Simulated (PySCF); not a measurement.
# ReH2 (sextet) at other levels of theory, part 3 of 3

PySCF 2.14.0; each run moves one setting of the base script, with the edits that it forces.

## Step 5: Revpbe (ROKS)

Run 3 changes functional: none (Hartree–Fock) → revpbe; SCF type: ROHF → ROKS; step after the SCF: nevpt2 → analyze.

The input, input.py:

```python
from pyscf import gto, dft

mol = gto.M(
    atom='Re -0.0049 0.0001 0; H 0.4578 -0.0072 1.7432; H 0.4578 -0.0072 -1.7432',
    basis='jorge-dzp-dkh',
    charge=0,
    spin=5,
    verbose=4,
)
mf = dft.ROKS(mol, xc='revpbe')
mf = mf.sfx2c1e()
mf.level_shift = 0.3
mf.kernel()
mf.analyze()
print('orbital energies (hartree):', mf.mo_energy[..., max(0, mol.nelec[1]-3):mol.nelec[0]+3].round(4))
```

Run with:

```console
$ OMP_NUM_THREADS=1 python input.py
```

Standard output:

```text
[... 21 set-up lines left out, the same as in an earlier log ...]
******** <class 'pyscf.x2c.sfx2c1e.sfX2C1eROKS'> ********
method = sfX2C1eROKS
[... 13 set-up lines left out, the same as in an earlier log ...]
XC library pyscf.dft.libxc version 7.0.0
    S. Lehtola, C. Steigemann, M. J.T. Oliveira, and M. A.L. Marques.,  SoftwareX 7, 1–5 (2018)
XC functionals = revpbe
    Y. Zhang and W. Yang.,  Phys. Rev. Lett. 80, 890 (1998)
    J. P. Perdew, K. Burke, and M. Ernzerhof.,  Phys. Rev. Lett. 77, 3865 (1996)
    J. P. Perdew, K. Burke, and M. Ernzerhof.,  Phys. Rev. Lett. 78, 1396 (1997)
radial grids:
    Treutler-Ahlrichs [JCP 102, 346 (1995); DOI:10.1063/1.469408] (M4) radial grids
[... 1 set-up line left out, the same as in an earlier log ...]
becke partition: Becke, JCP 88, 2547 (1988); DOI:10.1063/1.454033
pruning grids: <function nwchem_prune>
grids dens level: 3
symmetrized grids: False
atomic radii adjust function: <function treutler_atomic_radii_adjust>
small_rho_cutoff = 0
[... 5 set-up lines left out, the same as in an earlier log ...]
tot grids = 43928
init E= -16564.5938294638
  HOMO = 0.0372995717492142  LUMO = 0.203228597755863  gap/eV = 4.51516
cycle= 1 E= -16606.3597137362  delta_E= -41.8  |g|= 0.649  |ddm|= 5.09
  HOMO = -0.0324364219118181  LUMO = 0.242031340447532  gap/eV = 7.46865
cycle= 2 E= -16606.429291609  delta_E= -0.0696  |g|= 0.239  |ddm|=  1.4
  HOMO = 0.0509355046156337  LUMO = 0.264718153073478  gap/eV = 5.81732
cycle= 3 E= -16606.4517693541  delta_E= -0.0225  |g|= 0.161  |ddm|= 0.429
  HOMO = 0.0265438463150609  LUMO = 0.258075719929808  gap/eV = 6.30030
cycle= 4 E= -16606.4549416765  delta_E= -0.00317  |g|= 0.0505  |ddm|= 0.144
  HOMO = 0.0113286049063284  LUMO = 0.253238025815124  gap/eV = 6.58269
cycle= 5 E= -16606.4558722801  delta_E= -0.000931  |g|= 0.0129  |ddm|= 0.0878
  HOMO = 0.0118820702105253  LUMO = 0.253283077430003  gap/eV = 6.56886
cycle= 6 E= -16606.4559665337  delta_E= -9.43e-05  |g|= 0.00482  |ddm|= 0.0251
  HOMO = 0.0110679123523543  LUMO = 0.253051137483388  gap/eV = 6.58470
cycle= 7 E= -16606.455983571  delta_E= -1.7e-05  |g|= 0.00154  |ddm|= 0.0118
  HOMO = 0.0112932064122919  LUMO = 0.253089269140385  gap/eV = 6.57961
cycle= 8 E= -16606.4559867479  delta_E= -3.18e-06  |g|= 0.000551  |ddm|= 0.00383
  HOMO = 0.0112319312955886  LUMO = 0.253070460120704  gap/eV = 6.58076
cycle= 9 E= -16606.455987493  delta_E= -7.45e-07  |g|= 0.000275  |ddm|= 0.00178
  HOMO = 0.0111798099670679  LUMO = 0.253055421923882  gap/eV = 6.58177
cycle= 10 E= -16606.455987694  delta_E= -2.01e-07  |g|= 0.000147  |ddm|= 0.000924
  HOMO = 0.0111703246901325  LUMO = 0.253052236992346  gap/eV = 6.58194
cycle= 11 E= -16606.4559877541  delta_E= -6.01e-08  |g|= 8.54e-05  |ddm|= 0.00046
  HOMO = 0.0111721620440637  LUMO = 0.253052839580736  gap/eV = 6.58191
cycle= 12 E= -16606.4559877737  delta_E= -1.96e-08  |g|= 4.67e-05  |ddm|= 0.000238
  HOMO = 0.0111693631013026  LUMO = 0.253052175819821  gap/eV = 6.58197
cycle= 13 E= -16606.4559877799  delta_E= -6.24e-09  |g|= 2.74e-05  |ddm|= 0.000129
  HOMO = 0.0111669980151117  LUMO = 0.253051520735412  gap/eV = 6.58201
cycle= 14 E= -16606.4559877819  delta_E= -1.98e-09  |g|= 1.84e-05  |ddm|= 7.13e-05
  HOMO = 0.0111672240354004  LUMO = 0.253051585654077  gap/eV = 6.58201
cycle= 15 E= -16606.4559877826  delta_E= -7.02e-10  |g|= 1.14e-05  |ddm|= 3.91e-05
  HOMO = -0.138827124411245  LUMO = -0.0469469158579868  gap/eV = 2.50019
Extra cycle  E= -16606.4559877826  delta_E= 3.64e-12  |g|= 2.96e-05  |ddm|= 8.14e-05
converged SCF energy = -16606.4559877826
**** SCF Summaries ****
Total Energy =                      -16606.455987782599550
Nuclear Repulsion Energy =              44.162419678027462
One-electron Energy =               -22788.836314673211746
Two-electron Energy =                 6138.217907212581849
Two-electron Coulomb Energy =         6469.398670817575294
DFT Exchange-Correlation Energy =     -331.180763604992990
HOMO-LUMO gap [eV] =                     2.500187822540810
**** MO energy ****
                Roothaan           | alpha              | beta
MO #1   energy= -2633.27529899704  | -2633.27541655128  | -2633.27518144281  occ= 2
MO #2   energy= -434.764662910357  | -434.76625470167   | -434.763071119045  occ= 2
MO #3   energy= -403.896544708238  | -403.897695922987  | -403.89539349349   occ= 2
MO #4   energy= -403.896434552758  | -403.897552837271  | -403.895316268246  occ= 2
MO #5   energy= -403.896201787634  | -403.897081474439  | -403.89532210083   occ= 2
MO #6   energy= -98.0002012931425  | -98.0007858621543  | -97.9996167241339  occ= 2
MO #7   energy= -90.2536581014092  | -90.2544077315631  | -90.2529084712555  occ= 2
MO #8   energy= -90.2535547254027  | -90.254443936088   | -90.2526655147171  occ= 2
MO #9   energy= -90.253376776078   | -90.2541285966016  | -90.2526249555545  occ= 2
MO #10  energy= -70.9552428807681  | -70.9564041086862  | -70.9540816528496  occ= 2
MO #11  energy= -70.9552204173867  | -70.956392504844   | -70.9540483299296  occ= 2
MO #12  energy= -70.9545800778613  | -70.9559554587402  | -70.9532046969827  occ= 2
MO #13  energy= -70.9544034321757  | -70.9555629272339  | -70.953243937118   occ= 2
MO #14  energy= -70.9543128505576  | -70.9556118984944  | -70.953013802621   occ= 2
MO #15  energy= -20.1017713937696  | -20.1049415718052  | -20.0986012157357  occ= 2
MO #16  energy= -16.8840481809501  | -16.887341102075   | -16.8807552598252  occ= 2
MO #17  energy= -16.8827748588597  | -16.8860389974916  | -16.8795107202276  occ= 2
MO #18  energy= -16.8804083518079  | -16.8837915676729  | -16.8770251359411  occ= 2
MO #19  energy= -8.94804028241237  | -8.95137092263432  | -8.94470964248265  occ= 2
MO #20  energy= -8.94789679076099  | -8.95127830862858  | -8.94451527318898  occ= 2
MO #21  energy= -8.94551019880698  | -8.94865987632891  | -8.94236052138952  occ= 2
MO #22  energy= -8.94544523172531  | -8.94922328946693  | -8.94166717434673  occ= 2
MO #23  energy= -8.94426944791109  | -8.94781598535694  | -8.94072291085544  occ= 2
MO #24  energy= -2.76440711814153  | -2.80211571004554  | -2.72669853182508  occ= 2
MO #25  energy= -1.86886400840599  | -1.87467762215607  | -1.86305039465189  occ= 2
MO #26  energy= -1.8688478055341   | -1.87464855623891  | -1.86304705482549  occ= 2
MO #27  energy= -1.86632757892622  | -1.87281664240175  | -1.85983851544158  occ= 2
MO #28  energy= -1.86588706612613  | -1.87232411184116  | -1.85945002040202  occ= 2
MO #29  energy= -1.8658083564867   | -1.87222314046917  | -1.85939357250949  occ= 2
MO #30  energy= -1.86447201435362  | -1.87056345716213  | -1.85838057152791  occ= 2
MO #31  energy= -1.86445059300226  | -1.87033726350491  | -1.85856392251225  occ= 2
MO #32  energy= -1.84521902935603  | -1.88791874646793  | -1.80251931243643  occ= 2
MO #33  energy= -1.84199748505172  | -1.88360380036228  | -1.80039117022985  occ= 2
MO #34  energy= -1.834735256848    | -1.87057756229485  | -1.79889295397226  occ= 2
MO #35  energy= -0.307679539042233 | -0.322734868545053 | -0.292624188075811 occ= 2
MO #36  energy= -0.238664395984566 | -0.248908897431689 | -0.228415455909936 occ= 2
MO #37  energy= -0.179442356835482 | -0.233021612361417 | -0.12586334819071  occ= 1
MO #38  energy= -0.165499763253146 | -0.232774435331502 | -0.0982250651405908 occ= 1
MO #39  energy= -0.165113530208231 | -0.232096908645647 | -0.0981301349636904 occ= 1
MO #40  energy= -0.158927065723928 | -0.220879888020086 | -0.0969742593737905 occ= 1
MO #41  energy= -0.138827124411245 | -0.188631423504349 | -0.0890274092268063 occ= 1
MO #42  energy= -0.0469469158579868 | -0.066090475310885 | -0.0278033540118932 occ= 0
MO #43  energy= -0.040004963713435 | -0.058157186384444 | -0.021852740780684 occ= 0
MO #44  energy= 0.0724008155107843 | 0.0648158791789796 | 0.079985893763363  occ= 0
MO #45  energy= 0.0833979368047171 | 0.0647410538806652 | 0.102054881759656  occ= 0
MO #46  energy= 0.303652113574465  | 0.274472908061406  | 0.332831516357946  occ= 0
MO #47  energy= 0.513369783490804  | 0.500392529534362  | 0.526347035488326  occ= 0
MO #48  energy= 0.554256370956194  | 0.548119260203812  | 0.560393485969928  occ= 0
MO #49  energy= 0.824681887081177  | 0.797525030146182  | 0.851838721219657  occ= 0
MO #50  energy= 0.907733202025865  | 0.85897279043455   | 0.956493612676431  occ= 0
MO #51  energy= 0.926192721037001  | 0.87230771059273   | 0.980077730635766  occ= 0
MO #52  energy= 0.954867185498017  | 0.919101870467632  | 0.990632527802073  occ= 0
MO #53  energy= 1.00756454579404   | 0.959353452872875  | 1.05577561524859   occ= 0
MO #54  energy= 1.00801532990192   | 0.95968880664841   | 1.05634182975316   occ= 0
MO #55  energy= 1.01782688404217   | 0.988656974983796  | 1.04699682573504   occ= 0
MO #56  energy= 1.17384727535308   | 1.14244922594918   | 1.20524530944662   occ= 0
MO #57  energy= 1.30481953163348   | 1.27926924820876   | 1.33036981379199   occ= 0
MO #58  energy= 1.36175911926528   | 1.33349050160812   | 1.39002773567014   occ= 0
MO #59  energy= 1.40814095641319   | 1.36849889688511   | 1.44778300586345   occ= 0
MO #60  energy= 1.49018524635167   | 1.44349004826478   | 1.53688043322058   occ= 0
MO #61  energy= 1.51780593789489   | 1.45505072169579   | 1.5805611533459    occ= 0
MO #62  energy= 1.55205610025986   | 1.47686635061899   | 1.62724584942932   occ= 0
MO #63  energy= 1.55263988895672   | 1.47712578332333   | 1.6281539943101    occ= 0
MO #64  energy= 1.61989734228561   | 1.5930808858658    | 1.64671379647714   occ= 0
MO #65  energy= 1.65489598146596   | 1.61556218416586   | 1.6942297790105    occ= 0
MO #66  energy= 1.68273099102744   | 1.64674172089727   | 1.71872026361759   occ= 0
MO #67  energy= 1.71010988248771   | 1.66679689544976   | 1.75342286951293   occ= 0
MO #68  energy= 2.23215400464081   | 2.20857455504963   | 2.25573345368711   occ= 0
MO #69  energy= 2.25520843928022   | 2.23567253515065   | 2.2747443440006    occ= 0
MO #70  energy= 10.0872488949698   | 10.071954925119    | 10.1025428643611   occ= 0
 ** Mulliken pop on meta-lowdin orthogonal AOs  **
 ** Mulliken pop  **
pop of  0 Re 1s           2.00000
pop of  0 Re 2s           1.99979
pop of  0 Re 3s           1.99765
pop of  0 Re 4s           1.99175
pop of  0 Re 5s           1.97719
pop of  0 Re 6s           0.98134
pop of  0 Re 7s           0.00483
pop of  0 Re 8s           0.03098
pop of  0 Re 2px          2.00000
pop of  0 Re 2py          2.00000
pop of  0 Re 2pz          2.00000
pop of  0 Re 3px          2.00000
pop of  0 Re 3py          2.00000
pop of  0 Re 3pz          1.99998
pop of  0 Re 4px          1.99997
pop of  0 Re 4py          1.99998
pop of  0 Re 4pz          1.99995
pop of  0 Re 5px          1.99845
pop of  0 Re 5py          1.99844
pop of  0 Re 5pz          1.99855
pop of  0 Re 6px          0.00163
pop of  0 Re 6py          0.00112
pop of  0 Re 6pz          0.05055
pop of  0 Re 7px          0.00073
pop of  0 Re 7py          0.00065
pop of  0 Re 7pz          0.00518
pop of  0 Re 3dxy         1.99999
pop of  0 Re 3dyz         1.99999
pop of  0 Re 3dz^2        1.99999
pop of  0 Re 3dxz         1.99999
pop of  0 Re 3dx2-y2      1.99999
pop of  0 Re 4dxy         1.99914
pop of  0 Re 4dyz         1.99912
pop of  0 Re 4dz^2        1.99898
pop of  0 Re 4dxz         1.99912
pop of  0 Re 4dx2-y2      1.99914
pop of  0 Re 5dxy         0.99910
pop of  0 Re 5dyz         0.99901
pop of  0 Re 5dz^2        0.99043
pop of  0 Re 5dxz         1.12214
pop of  0 Re 5dx2-y2      0.99979
pop of  0 Re 6dxy         0.00155
pop of  0 Re 6dyz         0.00151
pop of  0 Re 6dz^2        0.00117
pop of  0 Re 6dxz         0.00336
pop of  0 Re 6dx2-y2      0.00156
pop of  0 Re 4f-3         1.99979
pop of  0 Re 4f-2         1.99978
pop of  0 Re 4f-1         1.99978
pop of  0 Re 4f+0         1.99977
pop of  0 Re 4f+1         1.99977
pop of  0 Re 4f+2         1.99978
pop of  0 Re 4f+3         1.99979
pop of  0 Re 5f-3         0.00022
pop of  0 Re 5f-2         0.00023
pop of  0 Re 5f-1         0.00023
pop of  0 Re 5f+0         0.00049
pop of  0 Re 5f+1         0.00037
pop of  0 Re 5f+2         0.00023
pop of  0 Re 5f+3         0.00022
pop of  1 H 1s            1.39376
pop of  1 H 2s            0.02619
pop of  1 H 2px           0.00050
pop of  1 H 2py           0.00020
pop of  1 H 2pz           0.00224
pop of  2 H 1s            1.39376
pop of  2 H 2s            0.02619
pop of  2 H 2px           0.00050
pop of  2 H 2py           0.00020
pop of  2 H 2pz           0.00224
 ** Mulliken atomic charges  **
charge of    0Re =      0.84580
charge of    1H =     -0.42290
charge of    2H =     -0.42290
Dipole moment(X, Y, Z, Debye): -1.52231,  0.02402,  0.00000
orbital energies (hartree): [-1.8347 -0.3077 -0.2387 -0.1794 -0.1655 -0.1651 -0.1589 -0.1388 -0.0469
 -0.04    0.0724]
```

It took 13 s on 1 thread of Arm Neoverse N1, shared host; peak memory 0.27 GiB.

Result: E(SCF) = -16606.455988 Eh, 15 cycles, μ = 1.52 D.

## Step 6: Side by side

The summary covers parts 1 to 3.

```
                run  E(SCF) (hartree)  from base (eV)  cycles  gap, α spin (eV)  SCF dipole (D)                                                                  after the SCF
               base     -16599.796054               0      13               n/a            2.01  NEVPT2 correlation -11.036 eV (from the SCF energy, the CASSCF gain included)
population analysis     -16599.796054          0.0000      13               n/a            2.01                                                                            n/a
          MP2 (UHF)     -16599.809905         -0.3769      17              9.09            1.96                                         MP2 correlation -9.439 eV, core frozen
      revpbe (ROKS)     -16606.455988  not comparable      15               n/a            1.52                                                                            n/a
```

Wall time on 1 thread of Arm Neoverse N1, shared host, start-up included: base 5.9 s; population analysis 3.6 s; MP2 (UHF) 4.2 s; revpbe (ROKS) 13 s.

What this shows: Total energies of different functionals can't be compared with each other; differences within one functional can.
